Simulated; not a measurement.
# LaSc3S: one candidate of a structure search, part 2 of 2

Aim: relax a trial structure of LaSc3S and see where it ends.

DFT PBE, scalar-relativistic, plane waves, PAW. Earlier steps stand in the parts before.

## Step 4: Spin check on a coarse mesh

input.yaml reads:

```yaml
crystal:
  lattice:
    - [5.0065663077, 0.0, 0.0]
    - [0.0, 5.0065663077, 0.0]
    - [0.0, 0.0, 5.0065663077]
  atoms:
    - { symbol: La, position: [0.0, 0.0, 0.0] }
    - { symbol: Sc, position: [0.0, 0.5, 0.5], spin: 1.0 }
    - { symbol: Sc, position: [0.5, 0.0, 0.5], spin: 1.0 }
    - { symbol: Sc, position: [0.5, 0.5, 0.0], spin: 1.0 }
    - { symbol: S, position: [0.5, 0.5, 0.5] }
basis:
  ecutwfc: 420
kpoints:
  mp_grid: { grid: [4, 4, 4] }
hamiltonian:
  xc: pbe
scf:
  occupations: { method: gaussian, width: 0.1 }
  lower_state_search: "off"
output:
  forces: true
  stress: true
  eigenvalues: true
  populations: true
magnetization:
  spin_polarized: true
```

Launch:

```
$ dft run input.yaml --threads 1 --pin off --max-ram 2048MiB --backend cpu --events-out ev --progress --plain --runs-dir out
```

Log:

```text
[... 54 lines left out ...]
SCF 1 converged in 17 iterations: F = -13562.598119 eV  dr2 = 8.31e-11
SCF converged after 17 iterations
Magnetization: 0.0001 μB (25.0000 up, 25.0000 down)
Absolute magnetization: 0.0001 μB (∫|ρ↑−ρ↓|, with the PAW one-centre terms)
Spin contamination: 0.0000 ħ² per cell (⟨S²⟩ above its minimum at these occupations)
Per-site moments (μB) at R_I (Å): [(7.0241507693426876e-6, 1.4603230069868407), (1.016773186436731e-5, 1.032604300963125), (1.0167731864392946e-5, 1.032604300963125), (1.0167731864381814e-5, 1.032604300963125), (1.7055654540199591e-6, 1.032604300963125)]
Free energy (F): -13562.598119 eV
Harris-Foulkes:  -13562.598119 eV  (|F-HF|=3.64e-12)
Internal energy: -13562.553685 eV  (E = F + TS)
E sigma→0 (E₀):  -13562.575902 eV
Entropy (-TS):   -0.044434 eV (-8.887 meV/atom)
Fermi energy:    9.902462 eV
--- Per-component energies (eV) ---
  E_band       = -532.788988
  E_kinetic    = 1088.401137
  E_local      = -3135.587945  (includes V_loc(G=0)·N_el)
  E_nonlocal   = 371.540984
  E_hartree    = 1092.348400
  E_xc         = -551.638640
  E_vxc        = -625.494899  (∫ρ·V_xc dr)
  E_paw        = -8882.673087  (= ΣΔE_a)
  E_vpaw       = -416.344821  (= ΣTr[D̂ρ^β])
  E_aug_tail   = 0.000033  (compensation charges beyond the density's cutoff)
  E_ewald      = -3544.944568
  E_smearing   = -0.044434  (= −TS)
  E_closure    = 0.000000  (closes the sum)
  Σ components = -13562.598119   (vs F -13562.598119, Δ=0.00e0)
--- Forces (eV/Å), atoms counted from 1 ---
  atom   1  La    -0.00000000     0.00000000    -0.00000000
  atom   2  Sc     0.00000000     0.00000000     0.00000000
  atom   3  Sc     0.00000000    -0.00000000    -0.00000000
  atom   4  Sc     0.00000000    -0.00000000     0.00000000
  atom   5  S      0.00000000    -0.00000000    -0.00000000
  max |Σ_I F_I| component: 6.38e-29 eV/Å
--- Stress (GPa, compression-positive) ---
        0.262151      -0.000000       0.000000
        0.000000       0.262151      -0.000000
        0.000000       0.000000       0.262151
  P = ⅓ Tr σ = 0.2622 GPa (2.622 kbar)
--- Band table (eV; the first three rows and the last of 20) ---
  k-point 0 ↑: bands = ["-39.5262", "-39.5021", "-39.5021", "-22.4614", "-18.2467", "-18.2467", "-18.2467", "-18.1808", "-18.1808", "-18.1808", "-18.0923", "-18.0923", "-18.0923", "-6.1606", "-6.1606", "-6.1606", "-4.4320", "5.8265", "5.8265", "5.8265", "6.6879", "8.3919", "8.3919", "9.0356", "9.0356", "9.0356", "11.2475", "11.2475", "11.2475", "11.6634", "11.6634", "11.9734"]
  k-point 1 ↑: bands = ["-39.5231", "-39.5051", "-39.5021", "-22.4616", "-18.2357", "-18.2357", "-18.2297", "-18.1843", "-18.1843", "-18.1816", "-18.1155", "-18.0997", "-18.0997", "-6.2007", "-6.1627", "-6.1627", "-4.2941", "4.9637", "5.6916", "5.6916", "7.3503", "8.7059", "8.7456", "9.2535", "9.4822", "9.4822", "10.8165", "11.3508", "11.3508", "11.4311", "11.6254", "11.8826"]
  k-point 2 ↑: bands = ["-39.5181", "-39.5100", "-39.5021", "-22.4618", "-18.2201", "-18.2201", "-18.2003", "-18.1918", "-18.1918", "-18.1824", "-18.1511", "-18.1075", "-18.1075", "-6.2396", "-6.1649", "-6.1649", "-4.1488", "4.3362", "5.5736", "5.5736", "8.2389", "8.8402", "9.1455", "9.6570", "10.0985", "10.0985", "10.2451", "10.9677", "11.3520", "11.4388", "11.4388", "11.6271"]
  k-point 9 ↓: bands = ["-39.5099", "-39.5099", "-39.5099", "-22.4571", "-18.3230", "-18.2474", "-18.2474", "-18.2474", "-18.1392", "-18.1392", "-18.1392", "-18.0620", "-18.0620", "-6.2008", "-6.2008", "-6.2008", "-3.6086", "4.1520", "4.1520", "4.1520", "9.3653", "9.4075", "9.4075", "9.4075", "10.6609", "10.6609", "10.6609", "11.2478", "11.2478", "11.2478", "11.4835", "11.4835"]
--- Löwdin populations: 5 sites ---
  site symbol       q [e]    m [muB]
     0     La     11.6537     0.0000
     1     Sc     10.5539     0.0000
     2     Sc     10.5539     0.0000
     3     Sc     10.5539     0.0000
     4      S      6.2630     0.0000
  spilling = 0.008432 (of n_electrons = 50.000000)
```

Wall time 9.7 s (1 thread of Arm Neoverse V2, shared host); peak memory 0.43 GiB.

Site by site:

```csv
atom,Löwdin electrons
La1,11.65
Sc2,10.55
Sc3,10.55
Sc4,10.55
S5,6.26
```

The Löwdin counts miss 0.42 of the 50 electrons, which the atomic orbitals do not span, so they are no charges.

The same cell is solved with trial moments on Sc. The largest site moment that stays is 0.00 μB and the cell's total 0.00 μB. The workflow keeps spin only above 0.25 μB on a site, so the next run goes without spin.

## Step 5: Final relaxation

The end of the coarse run is made exact in the group found at a tolerance of 0.06 Å and reduced to its primitive cell.

input.yaml reads:

```yaml
crystal:
  lattice:
    - [5.0065663077, 0.0, 0.0]
    - [0.0, 5.0065663077, 0.0]
    - [0.0, 0.0, 5.0065663077]
  atoms:
    - { symbol: La, position: [0.0, 0.0, 0.0] }
    - { symbol: Sc, position: [0.0, 0.5, 0.5] }
    - { symbol: Sc, position: [0.5, 0.0, 0.5] }
    - { symbol: Sc, position: [0.5, 0.5, 0.0] }
    - { symbol: S, position: [0.5, 0.5, 0.5] }
basis:
  ecutwfc: 420
kpoints:
  mp_grid: { grid: [8, 8, 8] }
hamiltonian:
  xc: pbe
scf:
  occupations: { method: gaussian, width: 0.1 }
output:
  forces: true
  stress: true
  eigenvalues: true
  write_density: true
  write_potential: true
  elf: true
  volumetric_format: npy
relax:
  adjacent_minimum: "off"
  f_tol: 0.01
  max_steps: 80
  cell: { stress_tol: 0.05 }
```

Launch:

```
$ dft run input.yaml --threads 1 --pin off --max-ram 2048MiB --backend cpu --events-out ev --progress --plain --runs-dir out
```

Log:

```text
Warning: RAYON_NUM_THREADS=1 ignored (pool sized by the plan → 1); use --threads N
[... 10 set-up lines as earlier in the session ...]
Crystal: 5 atoms, lattice volume = 125.493 Å³
Basis set: ecut = 420 eV, 2469 PW (Γ), exchange–correlation on 72×72×72 points (8 copies of the dense FFT grid, shifted against one another)
Bands: 30, of which v1, the nominal top of the filled ones, is band 25 counted from 1 (24 counted from 0)
[... 1 set-up line as earlier in the session ...]
Space group: Pm-3m (ITA 221), of the structure as read, at distance tolerance 5.0e-5 Å
k-points: 35 of 512
[... 10 set-up lines as earlier in the session ...]
SCF iter   1: F=—  HF=-13562.578060 eV  |F-HF|=—  |Δ(HF+E_count)|=         —  Δρ=3.51e-3  dr2=1.08e-2  ethr=1.77e-3  ⟨swp⟩=6.4  Hψ=4915  notcnv=0
preconditioner: auto → Kerker (q_TF=auto, 2.340 Å⁻¹)  [metal: Δε(μ)=0.012 eV  Ē_g=7.647 eV  σ=0.100 eV  W_gap=0.07  n_scr=26 (ndim 8)  ℏωp=16.2 eV  f_vac=0.000  D(μ)=9.35/eV (n_scr^D=92)]
SCF iter   2: F=—  HF=-13562.577033 eV  |F-HF|=—  |Δ(HF+E_count)|=   1.03e-3  Δρ=1.94e-3  dr2=3.23e-3  ethr=2.17e-5  ⟨swp⟩=2.2  Hψ=2070  notcnv=0
SCF iter   3: F=—  HF=-13562.576803 eV  |F-HF|=—  |Δ(HF+E_count)|=   2.30e-4  Δρ=3.43e-4  dr2=2.21e-4  ethr=6.46e-6  ⟨swp⟩=2.1  Hψ=1931  notcnv=0
SCF iter   4: F=—  HF=-13562.576780 eV  |F-HF|=—  |Δ(HF+E_count)|=   2.25e-5  Δρ=1.18e-4  dr2=3.35e-5  ethr=4.42e-7  ⟨swp⟩=2.0  Hψ=1212  notcnv=0
SCF iter   5: F=—  HF=-13562.576616 eV  |F-HF|=—  |Δ(HF+E_count)|=   1.64e-4  Δρ=4.47e-5  dr2=3.04e-6  ethr=6.70e-8  ⟨swp⟩=2.2  Hψ=1714  notcnv=0
SCF iter   6: F=—  HF=-13562.576615 eV  |F-HF|=—  |Δ(HF+E_count)|=   4.57e-7  Δρ=1.44e-5  dr2=3.20e-7  ethr=6.09e-9  ⟨swp⟩=2.0  Hψ=1805  notcnv=0
SCF iter   7: F=-13562.576615 eV  HF=-13562.576615 eV  |F-HF|=2.63e-9  |Δ(HF+E_count)|=   1.33e-8  Δρ=3.20e-6  dr2=1.61e-8  ethr=2.00e-10  ⟨swp⟩=11.7  Hψ=8082  notcnv=0
SCF 1 converged in 7 iterations: F = -13562.576615 eV  dr2 = 1.61e-8
relax step   1: F+E_penalty+E_count = -13562.57661548 eV  Δ(F+E_penalty+E_count) = +0.000e0 eV  max|allowed force component| = 7.954e-29 eV/Å  Δτ_max = 0.0000 Å  P = +0.386 GPa  Ω = 125.493 Å³  (7 SCF iters, dr2 threshold 1.00e-7 eV, accepted)
Crystal: 5 atoms, lattice volume = 126.362 Å³
Basis set: ecut = 420 eV, 2517 PW (Γ), exchange–correlation on 72×72×72 points (8 copies of the dense FFT grid, shifted against one another)
[... 2 set-up lines as earlier in the session ...]
iter 1 solved again at ethr=5.96e-8 eV; its pass at ethr=3.10e-3 eV (dr2=2.98e-5 eV) is discarded
SCF iter   1: F=—  HF=-13562.577738 eV  |F-HF|=—  |Δ(HF+E_count)|=         —  Δρ=1.82e-4  dr2=3.47e-5  ethr=5.96e-8  ⟨swp⟩=3.0  Hψ=6899  notcnv=0
preconditioner: auto → Kerker (q_TF=auto, 2.338 Å⁻¹)  [metal: Δε(μ)=0.012 eV  Ē_g=7.630 eV  σ=0.100 eV  W_gap=0.07  n_scr=26 (ndim 8)  ℏωp=16.2 eV  f_vac=0.000  D(μ)=9.49/eV (n_scr^D=92)]
SCF iter   2: F=—  HF=-13562.577566 eV  |F-HF|=—  |Δ(HF+E_count)|=   1.73e-4  Δρ=1.07e-4  dr2=1.23e-5  ethr=5.96e-8  ⟨swp⟩=1.8  Hψ=1296  notcnv=0
SCF iter   3: F=—  HF=-13562.577564 eV  |F-HF|=—  |Δ(HF+E_count)|=   1.92e-6  Δρ=2.20e-5  dr2=6.70e-7  ethr=2.45e-8  ⟨swp⟩=2.1  Hψ=1779  notcnv=0
SCF iter   4: F=-13562.577564 eV  HF=-13562.577564 eV  |F-HF|=9.32e-8  |Δ(HF+E_count)|=   1.89e-8  Δρ=8.17e-6  dr2=1.53e-7  ethr=7.45e-10  ⟨swp⟩=10.7  Hψ=8416  notcnv=0
SCF 2 converged in 4 iterations: F = -13562.577564 eV  dr2 = 1.53e-7
relax step   2: F+E_penalty+E_count = -13562.57756352 eV  Δ(F+E_penalty+E_count) = -9.480e-4 eV  max|allowed force component| = 2.602e-29 eV/Å  Δτ_max = 0.0000 Å  P = -0.000 GPa  Ω = 126.362 Å³  energy of the carried Pulay correction = -9.339e-5 eV  (4 SCF iters, dr2 threshold 3.72e-7 eV, accepted)
[... 1 set-up line as earlier in the session ...]
iter 1 solved again at ethr=6.62e-7 eV; its pass at ethr=3.10e-3 eV (dr2=3.31e-4 eV) is discarded
SCF iter   1: F=—  HF=-13562.577826 eV  |F-HF|=—  |Δ(HF+E_count)|=         —  Δρ=1.38e-5  dr2=1.52e-7  ethr=6.62e-7  ⟨swp⟩=3.2  Hψ=7679  notcnv=0
eigensolver tolerance schedule: the retry pair's looser diagonalisation over-reported the residual by 2170.71 of it (diagonalisation noise at 0.86 of the residual, at the tolerance the schedule requests for it); recorded, not acted on — ethr = c·dr2/N_el stays at c = 1.0e-1
SCF iter   2: F=—  HF=-13562.577657 eV  |F-HF|=—  |Δ(HF+E_count)|=   1.68e-4  Δρ=7.59e-6  dr2=5.43e-8  ethr=3.05e-10  ⟨swp⟩=3.0  Hψ=2558  notcnv=0
SCF iter   3: F=—  HF=-13562.577658 eV  |F-HF|=—  |Δ(HF+E_count)|=   8.44e-8  Δρ=2.22e-6  dr2=6.58e-9  ethr=1.09e-10  ⟨swp⟩=2.0  Hψ=1386  notcnv=0
SCF iter   4: F=—  HF=-13562.577658 eV  |F-HF|=—  |Δ(HF+E_count)|=   1.14e-9  Δρ=9.20e-7  dr2=1.01e-9  ethr=1.32e-11  ⟨swp⟩=2.3  Hψ=1656  notcnv=0
SCF iter   5: F=—  HF=-13562.577658 eV  |F-HF|=—  |Δ(HF+E_count)|=  1.20e-10  Δρ=3.96e-7  dr2=1.53e-10  ethr=2.01e-12  ⟨swp⟩=2.4  Hψ=1590  notcnv=0
SCF iter   6: F=-13562.577658 eV  HF=-13562.577658 eV  |F-HF|=0.00e0  |Δ(HF+E_count)|=  8.00e-11  Δρ=4.75e-8  dr2=2.36e-12  ethr=1.00e-12  ⟨swp⟩=7.4  Hψ=5349  notcnv=0
SCF 3 converged in 6 iterations: F = -13562.577658 eV  dr2 = 2.36e-12
relax step   3: F+E_penalty+E_count = -13562.57765751 eV  Δ(F+E_penalty+E_count) = -9.399e-5 eV  max|allowed force component| = 7.113e-30 eV/Å  Δτ_max = 0.0000 Å  P = -0.000 GPa  Ω = 126.362 Å³  stress off target by 5.88e-5 GPa  SCF on the basis re-selected at this cell (its energy is not comparable with the rows above)  (6 SCF iters)
basis re-selected at this cell: Δ(F+E_penalty+E_count) = -9.399e-5 eV, ΔP = +0.000 GPa vs the last step (what re-selecting the basis moved, of the pressure what is left beyond the Pulay correction that the steps carried, after the strain that the cell walked since its last selection, with what the two solves' SCF thresholds leave and, on support functions, any second-order correction that the steps lacked; it is no measure of the basis error at this ecutwfc). This SCF's stress stands 5.88e-5 GPa from its target on what of the cell is left free (relax.cell.stress_tol is 5.00e-2 GPa) and its largest allowed force component is 7.11e-30 eV/Å (relax.f_tol is 1.00e-2 eV/Å): within both
SCF converged after 6 iterations
Free energy (F): -13562.577658 eV
Harris-Foulkes:  -13562.577658 eV  (|F-HF|=0.00e0)
Internal energy: -13562.530225 eV  (E = F + TS)
E sigma→0 (E₀):  -13562.553941 eV
Entropy (-TS):   -0.047432 eV (-9.486 meV/atom)
Fermi energy:    9.857757 eV
--- Per-component energies (eV) ---
  E_band       = -537.067580
  E_kinetic    = 1087.789569
  E_local      = -3147.189691  (includes V_loc(G=0)·N_el)
  E_nonlocal   = 371.633607
  E_hartree    = 1096.101338
  E_xc         = -551.381449
  E_vxc        = -625.145759  (∫ρ·V_xc dr)
  E_paw        = -8882.684112  (= ΣΔE_a)
  E_vpaw       = -416.357958  (= ΣTr[D̂ρ^β])
  E_aug_tail   = 0.000032  (compensation charges beyond the density's cutoff)
  E_ewald      = -3536.799520
  E_smearing   = -0.047432  (= −TS)
  E_closure    = 0.000000  (closes the sum)
  Σ components = -13562.577658   (vs F -13562.577658, Δ=0.00e0)
--- Forces (eV/Å), atoms counted from 1 ---
  atom   1  La     0.00000000    -0.00000000     0.00000000
  atom   2  Sc     0.00000000    -0.00000000     0.00000000
  atom   3  Sc     0.00000000    -0.00000000     0.00000000
  atom   4  Sc     0.00000000     0.00000000     0.00000000
  atom   5  S      0.00000000     0.00000000    -0.00000000
  max |Σ_I F_I| component: 2.32e-29 eV/Å
--- Stress (GPa, compression-positive) ---
       -0.000059       0.000000       0.000000
        0.000000      -0.000059      -0.000000
        0.000000      -0.000000      -0.000059
  P = ⅓ Tr σ = -0.0001 GPa (-0.001 kbar)
--- Band table (eV; the first three rows and the last of 35) ---
  k-point 0: bands = ["-39.6225", "-39.5993", "-39.5993", "-22.5525", "-18.3406", "-18.3406", "-18.3406", "-18.2801", "-18.2801", "-18.2801", "-18.1839", "-18.1839", "-18.1839", "-6.2503", "-6.2503", "-6.2503", "-4.4886", "5.7504", "5.7504", "5.7504", "6.6090", "8.3232", "8.3232", "8.9703", "8.9703", "8.9703", "11.1617", "11.1617", "11.1617", "11.5784"]
  k-point 1: bands = ["-39.6218", "-39.6001", "-39.5993", "-22.5526", "-18.3377", "-18.3377", "-18.3364", "-18.2809", "-18.2809", "-18.2803", "-18.1898", "-18.1858", "-18.1858", "-6.2618", "-6.2509", "-6.2509", "-4.4497", "5.4460", "5.7096", "5.7096", "6.8242", "8.4068", "8.4345", "9.0261", "9.0918", "9.0918", "11.0365", "11.1928", "11.1928", "11.5659"]
  k-point 2: bands = ["-39.6196", "-39.6022", "-39.5993", "-22.5527", "-18.3301", "-18.3301", "-18.3246", "-18.2835", "-18.2835", "-18.2809", "-18.2058", "-18.1908", "-18.1908", "-6.2891", "-6.2523", "-6.2523", "-4.3536", "4.8951", "5.6182", "5.6182", "7.2690", "8.6356", "8.6716", "9.1871", "9.4108", "9.4108", "10.7348", "11.2642", "11.2642", "11.3418"]
  k-point 34: bands = ["-39.6068", "-39.6068", "-39.6068", "-22.5484", "-18.4045", "-18.3449", "-18.3449", "-18.3449", "-18.2396", "-18.2396", "-18.2396", "-18.1507", "-18.1507", "-6.2895", "-6.2895", "-6.2895", "-3.6823", "4.0956", "4.0956", "4.0956", "9.2822", "9.3308", "9.3308", "9.3308", "10.5629", "10.5629", "10.5629", "11.1607", "11.1607", "11.1607"]
--- Relaxed structure (2 steps of the walk, 2 accepted, 1 SCFs on fresh bases) ---
  F+E_penalty+E_count = -13562.57765751 eV   max|allowed force component| = 7.113e-30 eV/Å   (the final SCF, on the basis selected at the relaxed cell)
  cell:  # Å, volume = 126.3621 Å³
    - [5.01809614524304, 1.6450651608307639e-34, -4.81482486096809e-35]
    - [1.6450651608307639e-34, 5.01809614524304, 0.0]
    - [-4.81482486096809e-35, 0.0, 5.01809614524304]
  atoms:
    - { symbol: La, position: [-8.815601721082575e-37, 2.779919860909562e-37, 5.008864614251463e-38] }
    - { symbol: Sc, position: [4.207446275971221e-37, 0.5, 0.5] }
    - { symbol: Sc, position: [0.5, -2.604609599410779e-37, 0.5] }
    - { symbol: Sc, position: [0.5, 0.5, 7.51329692137719e-38] }
    - { symbol: S, position: [0.5, 0.5, 0.5] }
```

It took 25 s on 1 thread of Arm Neoverse V2, shared host; peak memory 0.46 GiB.

The steps of the relaxation:

| step | E - E(step 1) (eV/cell) | largest force component (eV/Å) | pressure (GPa) | volume (Å³) |
| --- | --- | --- | --- | --- |
| 1 | 0.0000 | 0.0000 | 0.39 | 125.49 |
| 2 | -0.0009 | 0.0000 | 0.00 | 126.36 |
| 3 | -0.0010 | 0.0000 | 0.00 | 126.36 |

Step 1 is the start. Step 3 repeats the geometry before it on a plane-wave basis chosen anew for that cell, so its energy need not be comparable with the rows above.

|  | before | after | change |
| --- | --- | --- | --- |
| a (Å) | 5.007 | 5.018 | +0.2 % |
| b (Å) | 5.007 | 5.018 | +0.2 % |
| c (Å) | 5.007 | 5.018 | +0.2 % |
| volume (Å³/atom) | 25.10 | 25.27 | +0.7 % |
| shortest distance (Å) | 2.503 | 2.509 | +0.2 % |
| space group (0.01 Å) | Pm-3m | Pm-3m | same |

The run keeps the 48 symmetry operations of the start, so it could not have lowered the symmetry.

Density in a lattice plane of the grid's cell (edges 5.02 and 5.02 Å, at 0.500 of the third edge), which holds Sc and S.

Ten even steps from ' ' (-0.03 e/Å³) to '@' (7.43 e/Å³):
```
                ..--**%%@@%%**--..              
                  ..--++**++--..                
                    ....::....                  
                                                
                                                
                                                
::....              ..........              ....
**++--..          ..............          ..--++
@@%%**--..      ........  ........      ..--**%%
@@@@##==..      ......      ......      ..==##@@
@@%%**--..      ........  ........      ..--**%%
**++--..          ..............          ..--++
::....              ..........              ....
                                                
                                                
                                                
                    ....::....                  
                  ..--++**++--..                
                ..--**%%@@%%**--..              
                ..--##@@@@@@##--..              
```
Columns run along the first of these edges and rows up along the second, over one cell in 24 and 20 even steps from the bottom left corner. Atoms in the plane (fractional): Sc at (0.00, 0.50), Sc at (0.50, 0.00), S at (0.50, 0.50).

ELF in the same plane.

Ten even steps from '0' (0.00) to '9' (0.83):
```
777753125885358852135777
777753113688888631135777
666654211246764211245666
334443211111211111234443
111122233333333333222111
321111346788888764311112
775211368999999986311257
888621379997679997312688
358841379962126997314885
027852389940004998325872
358841379962126997314885
888621379997679997312688
775211368999999986311257
321111346788888764311112
111122233333333333222111
334443211111211111234443
666654211246764211245666
777753113688888631135777
777753125885358852135777
877753126872027862135777
```
Columns run along the first of these edges and rows up along the second, over one cell in 24 and 20 even steps from the bottom left corner. Atoms in the plane (fractional): Sc at (0.00, 0.50), Sc at (0.50, 0.00), S at (0.50, 0.50).

Both are smooth fields of the valence electrons: close to the nuclei they are not physical.

The highest ELF values outside the cores: 0.85 in the shell around S, 0.8 Å from S; 0.67 between the atoms, 2.5 Å from Sc.

## Step 6: Outcome

The summary covers parts 1 to 2. Changes of volume or cell count from the first structure of part 1.

```
                              quantity                                                                      value
symmetry at the end (tolerance 0.05 Å)                                                space group Pm-3m (No. 221)
                     conventional cell  a = 5.018 Å, b = 5.018 Å, c = 5.018 Å, α = 90.00°, β = 90.00°, γ = 90.00°
                                volume                                                              25.27 Å³/atom
              energy over the elements                                                              -0.59 eV/atom
                       gap on the mesh                                                               none (metal)
```

The space group Pm-3m (No. 221) is kept, and the volume per atom grows by 27.2 % from the first guess. It lies below the elements, which doesn't yet make it stable: competing phases were not computed in this session. No finished test with a distortion of lower symmetry is shown, so the end may be a saddle point. Spin-orbit coupling is left out for La. Other magnetic orders were not searched.
